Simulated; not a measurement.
# GdO: what a guessed cell relaxes into, part 2 of 3

Aim: relax a trial structure of GdO and see where it ends.

DFT PBE, scalar-relativistic, plane waves, PAW.

### Step 4. Full relaxation

The end of the coarse run is made exact in the group found at a tolerance of 0.06 Å and reduced to its primitive cell.

Contents of input.yaml:

```yaml
crystal:
  lattice:
    - [0.0, 2.451721993, 2.451721993]
    - [2.451721993, 0.0, 2.451721993]
    - [2.451721993, 2.451721993, 0.0]
  atoms:
    - { symbol: Gd, position: [0.5, 0.5, 0.5], spin: 7.42 }
    - { symbol: O, position: [0.0, 0.0, 0.0] }
basis:
  ecutwfc: 420
kpoints:
  mp_grid: { grid: [20, 20, 20] }
hamiltonian:
  xc: pbe
scf:
  occupations: { method: gaussian, width: 0.1 }
output:
  forces: true
  stress: true
  eigenvalues: true
  populations: true
magnetization:
  spin_polarized: true
relax:
  adjacent_minimum: "off"
  f_tol: 0.01
  max_steps: 80
  cell: { stress_tol: 0.05 }
```

Run with:

```sh
$ dft run input.yaml --threads 1 --pin off --max-ram 2048MiB --backend cpu --events-out ev --progress --plain --runs-dir out
```

What it wrote:

```text
Warning: RAYON_NUM_THREADS=1 ignored (pool sized by the plan → 1); use --threads N
Gd: projections on atomic orbitals take those of the free atom [Kr 4d10] 4f7 5s2 5p6 5d1 6s2, of charge +0.00 (hamiltonian.pseudopotentials.projection_atoms); the dataset's partial waves leave at most 2.5e-4 of an orbital's norm unspanned inside its sphere
Engine: dft, x86_64-unknown-linux-gnu
Pseudopotentials: kind: paw
Pseudopotential: Gd, paw, valence charge 18, recommended cutoff 420 eV (normal), Gd.paw
Pseudopotential: O, paw, valence charge 6, recommended cutoff 420 eV (normal), O.paw
Functional definition: PBE
  parameter kappa = 0.804
  parameter beta = 0.06672455060314922
  exchange = pbe_x(kappa = kappa, mu = beta*pi^2/3)
  correlation = pbe_c(beta = beta)
Crystal: 2 atoms, lattice volume = 29.474 Å³
Basis set: ecut = 420 eV, 561 PW (Γ), exchange–correlation on 48×48×48 points (8 copies of the dense FFT grid, shifted against one another)
Bands: 20, of which v1, the nominal top of the filled ones, is band 12 counted from 1 (11 counted from 0)
Symmetry: 48 space group operations
Space group: Fm-3m (ITA 225), of the structure as read, at distance tolerance 3.1e-5 Å
Magnetic group: BNS 225.116 (UNI 1618), of the structure as read, at distance tolerance 3.1e-5 Å
k-points: 256 of 8000
Non-local potential: Gd, projectors of the file, l = 0: 3, l = 1: 2, l = 2: 2, l = 3: 3
Non-local potential: O, projectors of the file, l = 0: 2, l = 1: 2, l = 2: 1
PAW form: soft (Blöchl's): semilocal exchange-correlation on the pseudo side does not see the compensation charge
PAW one-centre angular grid: Gd, 590 points (default); XC on 64 Gauss nodes
PAW one-centre angular grid: O, 110 points (default); XC on 64 Gauss nodes
Initial density: superposition of atomic densities (chi_scale 0.1, normalization cell, long waves kept (reshape's long-wave potential 0.00 eV rms))
Starting moments: Σ|m| = 7.42 μB on 1 of 2 sites
Initial wavefunctions: pseudopotential atomic-orbital guess
Functional: x = pbe(κ = 0.804, μ = 0.2195149727645171), c = pbe(β = 0.06672455060314922)
SCF iter   1: F=—  HF=-9903.452024 eV  |F-HF|=—  |Δ(HF+E_count)|=         —  Δρ=6.85e-2 (↑6.85e-2 ↓5.69e-2)  dr2=4.04e0  dr2_m=9.16e-2  M=6.736 μB ∫|m|=6.856 μB  β_m=0.30  ethr=3.10e-3  ⟨swp⟩=5.3  Hψ=40802  notcnv=0
Mixer restart at iter 1: flushing history
preconditioner: auto → Kerker (q_TF=auto, 2.636 Å⁻¹)  [metal: Δε(μ)=0.007 eV  Ē_g=13.071 eV  σ=0.100 eV  W_gap=0.04  n_scr=14 (ndim 8)  ℏωp=32.1 eV  f_vac=0.000  D(μ)=1.99/eV (n_scr^D=14)]
spin=Collinear: Kerker preconditioning applied to the charge; magnetization (m = ρ↑ − ρ↓) channel mixes plain (no charge-response kernel on spin).
SCF iter   2: F=—  HF=-9902.754534 eV  |F-HF|=—  |Δ(HF+E_count)|=   6.97e-1  Δρ=2.70e-2 (↑2.70e-2 ↓2.37e-2)  dr2=5.57e-1  dr2_m=4.72e-2  M=6.739 μB ∫|m|=6.831 μB  β_m=0.38  ethr=3.10e-3  ⟨swp⟩=2.8  Hψ=22947  notcnv=0  defer=610
SCF iter   3: F=—  HF=-9902.703820 eV  |F-HF|=—  |Δ(HF+E_count)|=   5.07e-2  Δρ=1.25e-2 (↑1.07e-2 ↓1.25e-2)  dr2=7.90e-2  dr2_m=1.69e-2  M=6.719 μB ∫|m|=6.794 μB  β_m=0.69  ethr=2.32e-3  ⟨swp⟩=2.1  Hψ=17265  notcnv=0  defer=681
SCF iter   4: F=—  HF=-9902.739239 eV  |F-HF|=—  |Δ(HF+E_count)|=   3.54e-2  Δρ=6.64e-3 (↑3.12e-3 ↓6.64e-3)  dr2=1.59e-2  dr2_m=1.35e-3  M=6.697 μB ∫|m|=6.769 μB  β_m=0.70  ethr=3.29e-4  ⟨swp⟩=2.4  Hψ=20520  notcnv=0  defer=681
SCF iter   5: F=—  HF=-9902.755998 eV  |F-HF|=—  |Δ(HF+E_count)|=   1.68e-2  Δρ=4.04e-3 (↑1.56e-3 ↓4.04e-3)  dr2=3.78e-3  dr2_m=1.59e-3  M=6.706 μB ∫|m|=6.778 μB  β_m=0.85  ethr=6.63e-5  ⟨swp⟩=2.6  Hψ=21135  notcnv=0  defer=676
SCF iter   6: F=—  HF=-9902.764264 eV  |F-HF|=—  |Δ(HF+E_count)|=   8.27e-3  Δρ=1.54e-3 (↑4.74e-4 ↓1.54e-3)  dr2=8.80e-4  dr2_m=1.47e-4  M=6.734 μB ∫|m|=6.804 μB  β_m=0.93  ethr=1.57e-5  ⟨swp⟩=2.0  Hψ=16620  notcnv=0  defer=673
SCF iter   7: F=—  HF=-9902.764761 eV  |F-HF|=—  |Δ(HF+E_count)|=   4.96e-4  Δρ=6.23e-4 (↑2.06e-4 ↓6.23e-4)  dr2=1.23e-4  dr2_m=3.37e-5  M=6.741 μB ∫|m|=6.809 μB  β_m=0.96  ethr=3.67e-6  ⟨swp⟩=2.0  Hψ=16887  notcnv=0  defer=664
SCF iter   8: F=—  HF=-9902.764874 eV  |F-HF|=—  |Δ(HF+E_count)|=   1.14e-4  Δρ=1.09e-4 (↑6.84e-5 ↓1.09e-4)  dr2=3.17e-6  dr2_m=1.64e-6  M=6.746 μB ∫|m|=6.813 μB  β_m=0.98  ethr=5.11e-7  ⟨swp⟩=2.0  Hψ=17521  notcnv=0  defer=662
SCF iter   9: F=—  HF=-9902.764891 eV  |F-HF|=—  |Δ(HF+E_count)|=   1.68e-5  Δρ=3.36e-5 (↑1.44e-5 ↓3.36e-5)  dr2=4.09e-7  dr2_m=7.65e-8  M=6.747 μB ∫|m|=6.814 μB  β_m=0.99  ethr=1.32e-8  ⟨swp⟩=2.0  Hψ=16587  notcnv=0  defer=662
SCF iter  10: F=—  HF=-9902.764892 eV  |F-HF|=—  |Δ(HF+E_count)|=   7.38e-7  Δρ=9.15e-6 (↑2.74e-6 ↓9.15e-6)  dr2=2.35e-8  dr2_m=6.05e-9  M=6.748 μB ∫|m|=6.814 μB  β_m=1.00  ethr=1.70e-9  ⟨swp⟩=2.0  Hψ=16482  notcnv=0  defer=662
SCF iter  11: F=-9902.764892 eV  HF=-9902.764892 eV  |F-HF|=1.09e-9  |Δ(HF+E_count)|=   4.91e-8  Δρ=2.47e-6 (↑1.19e-6 ↓2.47e-6)  dr2=2.04e-9  dr2_m=2.62e-10  M=6.748 μB ∫|m|=6.814 μB  ethr=9.80e-11  ⟨swp⟩=6.9  Hψ=42756  notcnv=0
SCF 1 converged in 11 iterations: F = -9902.764892 eV  dr2 = 2.04e-9
relax step   1: F+E_penalty+E_count = -9902.76489185 eV  Δ(F+E_penalty+E_count) = +0.000e0 eV  max|allowed force component| = 3.057e-29 eV/Å  Δτ_max = 0.0000 Å  P = +0.200 GPa  Ω = 29.474 Å³  (11 SCF iters, dr2 threshold 1.00e-7 eV, accepted)
Crystal: 2 atoms, lattice volume = 29.551 Å³
Initial density: handed on by an earlier stage of this run
Starting moments: Σ|m| = 7.42 μB on 1 of 2 sites; this step starts from the density that it was given
Initial wavefunctions: those handed on with the density
iter 1 solved again at ethr=6.77e-8 eV; its pass at ethr=3.10e-3 eV (dr2=1.62e-5 eV) is discarded
SCF iter   1: F=—  HF=-9902.764673 eV  |F-HF|=—  |Δ(HF+E_count)|=         —  Δρ=5.98e-4 (↑3.73e-4 ↓5.98e-4)  dr2=1.28e-5  dr2_m=6.16e-5  M=6.746 μB ∫|m|=6.813 μB  β_m=0.65  ethr=6.77e-8  ⟨swp⟩=2.0  Hψ=52820  notcnv=0
preconditioner: auto → Kerker (q_TF=auto, 2.635 Å⁻¹)  [metal: Δε(μ)=0.005 eV  Ē_g=13.373 eV  σ=0.100 eV  W_gap=0.03  n_scr=14 (ndim 8)  ℏωp=32.0 eV  f_vac=0.000  D(μ)=1.36/eV (n_scr^D=14)]
spin=Collinear: Kerker preconditioning applied to the charge; magnetization (m = ρ↑ − ρ↓) channel mixes plain (no charge-response kernel on spin).
SCF iter   2: F=—  HF=-9902.764694 eV  |F-HF|=—  |Δ(HF+E_count)|=   2.15e-5  Δρ=2.18e-4 (↑2.18e-4 ↓2.13e-4)  dr2=6.89e-7  dr2_m=1.25e-5  M=6.747 μB ∫|m|=6.814 μB  β_m=0.63  ethr=5.33e-8  ⟨swp⟩=2.3  Hψ=15837  notcnv=0
SCF iter   3: F=—  HF=-9902.764699 eV  |F-HF|=—  |Δ(HF+E_count)|=   4.46e-6  Δρ=1.03e-4 (↑5.01e-5 ↓1.03e-4)  dr2=1.06e-6  dr2_m=1.41e-6  M=6.747 μB ∫|m|=6.814 μB  β_m=0.62  ethr=2.87e-9  ⟨swp⟩=2.3  Hψ=16811  notcnv=0
SCF iter   4: F=—  HF=-9902.764699 eV  |F-HF|=—  |Δ(HF+E_count)|=   6.76e-7  Δρ=1.58e-5 (↑1.42e-5 ↓1.58e-5)  dr2=2.02e-8  dr2_m=5.25e-8  M=6.748 μB ∫|m|=6.814 μB  β_m=0.81  ethr=2.87e-9  ⟨swp⟩=2.0  Hψ=16376  notcnv=0
SCF iter   5: F=—  HF=-9902.764700 eV  |F-HF|=—  |Δ(HF+E_count)|=   2.57e-7  Δρ=7.84e-6 (↑7.84e-6 ↓7.46e-6)  dr2=2.06e-8  dr2_m=9.22e-9  M=6.748 μB ∫|m|=6.815 μB  β_m=0.91  ethr=8.41e-11  ⟨swp⟩=2.6  Hψ=17225  notcnv=0
SCF iter   6: F=-9902.764700 eV  HF=-9902.764700 eV  |F-HF|=5.57e-8  |Δ(HF+E_count)|=   7.30e-8  Δρ=1.51e-5 (↑4.44e-6 ↓1.51e-5)  dr2=6.92e-8  dr2_m=1.64e-8  M=6.748 μB ∫|m|=6.815 μB  ethr=8.41e-11  ⟨swp⟩=2.5  Hψ=34299  notcnv=0
SCF 2 converged in 6 iterations: F = -9902.764700 eV  dr2 = 6.92e-8
relax step   2: F+E_penalty+E_count = -9902.76469966 eV  Δ(F+E_penalty+E_count) = +1.922e-4 eV  max|allowed force component| = 1.081e-29 eV/Å  Δτ_max = 0.0000 Å  P = -0.157 GPa  Ω = 29.551 Å³  energy of the carried Pulay correction = -2.029e-4 eV  (6 SCF iters, dr2 threshold 9.97e-8 eV, accepted)
Crystal: 2 atoms, lattice volume = 29.517 Å³
iter 1 solved again at ethr=1.36e-8 eV; its pass at ethr=3.10e-3 eV (dr2=3.25e-6 eV) is discarded
SCF iter   1: F=—  HF=-9902.764800 eV  |F-HF|=—  |Δ(HF+E_count)|=         —  Δρ=2.66e-4 (↑1.64e-4 ↓2.66e-4)  dr2=2.68e-6  dr2_m=1.20e-5  M=6.749 μB ∫|m|=6.815 μB  β_m=0.65  ethr=1.36e-8  ⟨swp⟩=2.0  Hψ=52721  notcnv=0
preconditioner: auto → Kerker (q_TF=auto, 2.636 Å⁻¹)  [metal: Δε(μ)=0.005 eV  Ē_g=13.377 eV  σ=0.100 eV  W_gap=0.03  n_scr=14 (ndim 8)  ℏωp=32.1 eV  f_vac=0.000  D(μ)=1.36/eV (n_scr^D=14)]
spin=Collinear: Kerker preconditioning applied to the charge; magnetization (m = ρ↑ − ρ↓) channel mixes plain (no charge-response kernel on spin).
SCF iter   2: F=—  HF=-9902.764804 eV  |F-HF|=—  |Δ(HF+E_count)|=   4.09e-6  Δρ=9.60e-5 (↑9.60e-5 ↓9.44e-5)  dr2=1.53e-7  dr2_m=2.42e-6  M=6.749 μB ∫|m|=6.815 μB  β_m=0.63  ethr=1.12e-8  ⟨swp⟩=2.3  Hψ=15838  notcnv=0
SCF iter   3: F=—  HF=-9902.764805 eV  |F-HF|=—  |Δ(HF+E_count)|=   7.75e-7  Δρ=4.71e-5 (↑2.19e-5 ↓4.71e-5)  dr2=2.45e-7  dr2_m=2.83e-7  M=6.748 μB ∫|m|=6.815 μB  β_m=0.62  ethr=6.38e-10  ⟨swp⟩=2.2  Hψ=16691  notcnv=0
SCF iter   4: F=—  HF=-9902.764805 eV  |F-HF|=—  |Δ(HF+E_count)|=   1.11e-7  Δρ=5.88e-6 (↑5.68e-6 ↓5.88e-6)  dr2=2.14e-9  dr2_m=7.84e-9  M=6.748 μB ∫|m|=6.815 μB  β_m=0.81  ethr=6.38e-10  ⟨swp⟩=2.0  Hψ=16366  notcnv=0
SCF iter   5: F=-9902.764805 eV  HF=-9902.764805 eV  |F-HF|=1.06e-8  |Δ(HF+E_count)|=   4.07e-8  Δρ=7.55e-6 (↑2.94e-6 ↓7.55e-6)  dr2=1.59e-8  dr2_m=4.35e-9  M=6.748 μB ∫|m|=6.815 μB  ethr=8.91e-12  ⟨swp⟩=2.2  Hψ=33983  notcnv=0
SCF 3 converged in 5 iterations: F = -9902.764805 eV  dr2 = 1.59e-8
relax step   3: F+E_penalty+E_count = -9902.76480511 eV  Δ(F+E_penalty+E_count) = -1.055e-4 eV  max|allowed force component| = 4.536e-30 eV/Å  Δτ_max = 0.0000 Å  P = +0.002 GPa  Ω = 29.517 Å³  energy of the carried Pulay correction = -1.137e-4 eV  (5 SCF iters, dr2 threshold 6.12e-8 eV, accepted)
Initial wavefunctions: pseudopotential atomic-orbital guess (no wavefunctions were taken with the density)
iter 1 solved again at ethr=2.76e-8 eV; its pass at ethr=3.10e-3 eV (dr2=6.63e-6 eV) is discarded
SCF iter   1: F=—  HF=-9902.764901 eV  |F-HF|=—  |Δ(HF+E_count)|=         —  Δρ=5.45e-6 (↑5.45e-6 ↓4.67e-6)  dr2=5.37e-9  dr2_m=1.13e-9  M=6.748 μB ∫|m|=6.815 μB  β_m=0.65  ethr=2.76e-8  ⟨swp⟩=3.1  Hψ=72878  notcnv=0
spin=Collinear: Kerker preconditioning applied to the charge; magnetization (m = ρ↑ − ρ↓) channel mixes plain (no charge-response kernel on spin).
SCF iter   2: F=—  HF=-9902.764901 eV  |F-HF|=—  |Δ(HF+E_count)|=   1.92e-8  Δρ=2.95e-6 (↑1.92e-6 ↓2.95e-6)  dr2=2.91e-9  dr2_m=5.76e-10  M=6.748 μB ∫|m|=6.815 μB  β_m=0.60  ethr=2.24e-11  ⟨swp⟩=2.5  Hψ=17389  notcnv=0
SCF iter   3: F=—  HF=-9902.764901 eV  |F-HF|=—  |Δ(HF+E_count)|=   2.21e-9  Δρ=1.66e-6 (↑1.41e-6 ↓1.66e-6)  dr2=5.86e-10  dr2_m=3.42e-10  M=6.748 μB ∫|m|=6.815 μB  β_m=0.80  ethr=1.21e-11  ⟨swp⟩=2.2  Hψ=13729  notcnv=0
SCF iter   4: F=—  HF=-9902.764901 eV  |F-HF|=—  |Δ(HF+E_count)|=   1.98e-9  Δρ=5.94e-7 (↑3.37e-7 ↓5.94e-7)  dr2=1.02e-10  dr2_m=3.48e-11  M=6.748 μB ∫|m|=6.815 μB  β_m=0.90  ethr=2.44e-12  ⟨swp⟩=2.2  Hψ=16575  notcnv=0
SCF iter   5: F=—  HF=-9902.764901 eV  |F-HF|=—  |Δ(HF+E_count)|=  2.04e-10  Δρ=3.22e-7 (↑3.22e-7 ↓1.06e-7)  dr2=2.79e-11  dr2_m=4.40e-12  M=6.748 μB ∫|m|=6.815 μB  β_m=0.69  ethr=1.00e-12  ⟨swp⟩=2.0  Hψ=16460  notcnv=0
SCF iter   6: F=—  HF=-9902.764901 eV  |F-HF|=—  |Δ(HF+E_count)|=  4.18e-11  Δρ=4.70e-8 (↑4.70e-8 ↓3.31e-8)  dr2=8.87e-13  dr2_m=9.41e-14  M=6.748 μB ∫|m|=6.815 μB  β_m=0.84  ethr=1.00e-12  ⟨swp⟩=1.7  Hψ=12113  notcnv=0
SCF iter   7: F=-9902.764901 eV  HF=-9902.764901 eV  |F-HF|=0.00e0  |Δ(HF+E_count)|=  1.82e-12  Δρ=4.70e-8 (↑1.11e-8 ↓4.70e-8)  dr2=8.42e-13  dr2_m=1.28e-13  M=6.748 μB ∫|m|=6.815 μB  ethr=1.00e-12  ⟨swp⟩=3.8  Hψ=37135  notcnv=0
SCF 4 converged in 7 iterations: F = -9902.764901 eV  dr2 = 8.42e-13
relax step   4: F+E_penalty+E_count = -9902.76490056 eV  Δ(F+E_penalty+E_count) = -9.545e-5 eV  max|allowed force component| = 1.433e-29 eV/Å  Δτ_max = 0.0000 Å  P = +0.008 GPa  Ω = 29.517 Å³  stress off target by 8.01e-3 GPa  SCF on the basis re-selected at this cell (its energy is not comparable with the rows above)  (7 SCF iters)
basis re-selected at this cell: Δ(F+E_penalty+E_count) = -9.545e-5 eV, ΔP = +0.006 GPa vs the last step (what re-selecting the basis moved, of the pressure what is left beyond the Pulay correction that the steps carried, after the strain that the cell walked since its last selection, with what the two solves' SCF thresholds leave and, on support functions, any second-order correction that the steps lacked; it is no measure of the basis error at this ecutwfc). This SCF's stress stands 8.01e-3 GPa from its target on what of the cell is left free (relax.cell.stress_tol is 5.00e-2 GPa) and its largest allowed force component is 1.43e-29 eV/Å (relax.f_tol is 1.00e-2 eV/Å): within both
SCF converged after 7 iterations
Magnetization: 6.7480 μB (15.3740 up, 8.6260 down)
Absolute magnetization: 6.8146 μB (∫|ρ↑−ρ↓|, with the PAW one-centre terms)
Spin contamination: 0.0947 ħ² per cell (⟨S²⟩ above its minimum at these occupations)
Per-site moments (μB) at R_I (Å): [(6.672423933020641, 1.0118277513524592), (-0.019667441282774232, 1.0118277513524592)]
Free energy (F): -9902.764901 eV
Harris-Foulkes:  -9902.764901 eV  (|F-HF|=0.00e0)
Internal energy: -9902.758100 eV  (E = F + TS)
E sigma→0 (E₀):  -9902.761500 eV
Entropy (-TS):   -0.006800 eV (-3.400 meV/atom)
Fermi energy:    17.377655 eV
--- Per-component energies (eV) ---
  E_band       = 94.648236
  E_kinetic    = 579.452671
  E_local      = -1941.918882  (includes V_loc(G=0)·N_el)
  E_nonlocal   = 342.767930
  E_hartree    = 802.960564
  E_xc         = -308.148436
  E_vxc        = -348.753585  (∫ρ·V_xc dr)
  E_paw        = -6610.070230  (= ΣΔE_a)
  E_vpaw       = -142.823398  (= ΣTr[D̂ρ^β])
  E_aug_tail   = 0.002419  (compensation charges beyond the density's cutoff)
  E_ewald      = -2767.804136
  E_smearing   = -0.006800  (= −TS)
  E_closure    = 0.000000  (closes the sum)
  Σ components = -9902.764901   (vs F -9902.764901, Δ=0.00e0)
--- Forces (eV/Å), atoms counted from 1 ---
  atom   1  Gd     0.00000000    -0.00000000     0.00000000
  atom   2  O     -0.00000000     0.00000000    -0.00000000
  max |Σ_I F_I| component: 2.60e-29 eV/Å
--- Stress (GPa, compression-positive) ---
        0.008010      -0.000000      -0.000000
       -0.000000       0.008010      -0.000000
       -0.000000      -0.000000       0.008010
  P = ⅓ Tr σ = 0.0080 GPa (0.080 kbar)
--- Band table (eV; the first three rows and the last of 512) ---
  k-point 0 ↑: bands = ["-27.8347", "-4.9110", "-4.9110", "-4.9110", "-2.8001", "11.7358", "11.7358", "11.7358", "12.9996", "13.2025", "13.2025", "13.2025", "14.0809", "14.0809", "14.0809", "16.8448", "18.0558", "18.0558", "18.0558", "20.3537"]
  k-point 1 ↑: bands = ["-27.8318", "-4.9909", "-4.9136", "-4.9136", "-2.7253", "11.6846", "11.7213", "11.7213", "13.0017", "13.1969", "13.1969", "13.2027", "14.0139", "14.0386", "14.0386", "16.9932", "18.0544", "18.1181", "18.1181", "20.4501"]
  k-point 2 ↑: bands = ["-27.8233", "-5.1973", "-4.9209", "-4.9209", "-2.5338", "11.5365", "11.6776", "11.6776", "13.0079", "13.1812", "13.1812", "13.2032", "13.8543", "13.9245", "13.9245", "17.3939", "18.0595", "18.3005", "18.3005", "20.7258"]
  k-point 255 ↓: bands = ["-24.6983", "-4.2578", "-3.6681", "-3.6681", "-1.3568", "11.1312", "12.2801", "12.2801", "17.5544", "17.5544", "18.1189", "18.1189", "18.1710", "18.2449", "18.2838", "19.4586", "19.4586", "22.0884", "24.6751", "25.0799"]
--- Relaxed structure (3 steps of the walk, 3 accepted, 1 SCFs on fresh bases) ---
  F+E_penalty+E_count = -9902.76490056 eV   max|allowed force component| = 1.433e-29 eV/Å   (the final SCF, on the basis selected at the relaxed cell)
  cell:  # Å, volume = 29.5174 Å³
    - [-2.547686016447795e-34, 2.4529157608544465, 2.4529157608544465]
    - [2.4529157608544465, -5.095372032895595e-35, 2.4529157608544465]
    - [2.4529157608544465, 2.4529157608544465, 5.095372032895593e-35]
  atoms:
    - { symbol: Gd, position: [0.5, 0.5, 0.5] }
    - { symbol: O, position: [-7.159885591373337e-37, 6.137044792557643e-37, 1.0228407987771582e-36] }
--- Löwdin populations: 2 sites ---
  site symbol       q [e]    m [muB]
     0     Gd     17.4143     6.7675
     1      O      6.5407    -0.0110
  spilling = 0.001876 (of n_electrons = 24.000000)
```

Run time: 54 s. Hardware: 1 thread of Intel Xeon Platinum 8488C (Sapphire Rapids), shared host; peak memory 0.66 GiB.

Relaxation path:

| step | E - E(step 1) (eV/cell) | largest force component (eV/Å) | pressure (GPa) | volume (Å³) |
| --- | --- | --- | --- | --- |
| 1 | 0.0000 | 0.0000 | 0.20 | 29.47 |
| 2 | 0.0002 | 0.0000 | -0.16 | 29.55 |
| 3 | 0.0001 | 0.0000 | 0.00 | 29.52 |
| 4 | 0.0000 | 0.0000 | 0.01 | 29.52 |

Step 1 is the start. Step 4 repeats the geometry before it on a plane-wave basis chosen anew for that cell, so its energy need not be comparable with the rows above.

Lengths and angles in the start's conventional setting:

|  | before | after | change |
| --- | --- | --- | --- |
| a (Å) | 4.903 | 4.906 | 0.0 % |
| b (Å) | 4.903 | 4.906 | 0.0 % |
| c (Å) | 4.903 | 4.906 | 0.0 % |
| volume (Å³/atom) | 14.74 | 14.76 | +0.1 % |
| shortest distance (Å) | 2.452 | 2.453 | 0.0 % |
| space group (0.01 Å) | Fm-3m | Fm-3m | same |

The run keeps the 48 symmetry operations of the start, so it could not have lowered the symmetry.

Site by site:

| atom | moment in the atom's sphere (μB) | Löwdin electrons |
| --- | --- | --- |
| Gd1 | 6.67 | 17.41 |
| O2 | -0.02 | 6.54 |

(Continued in part 3 of 3.)
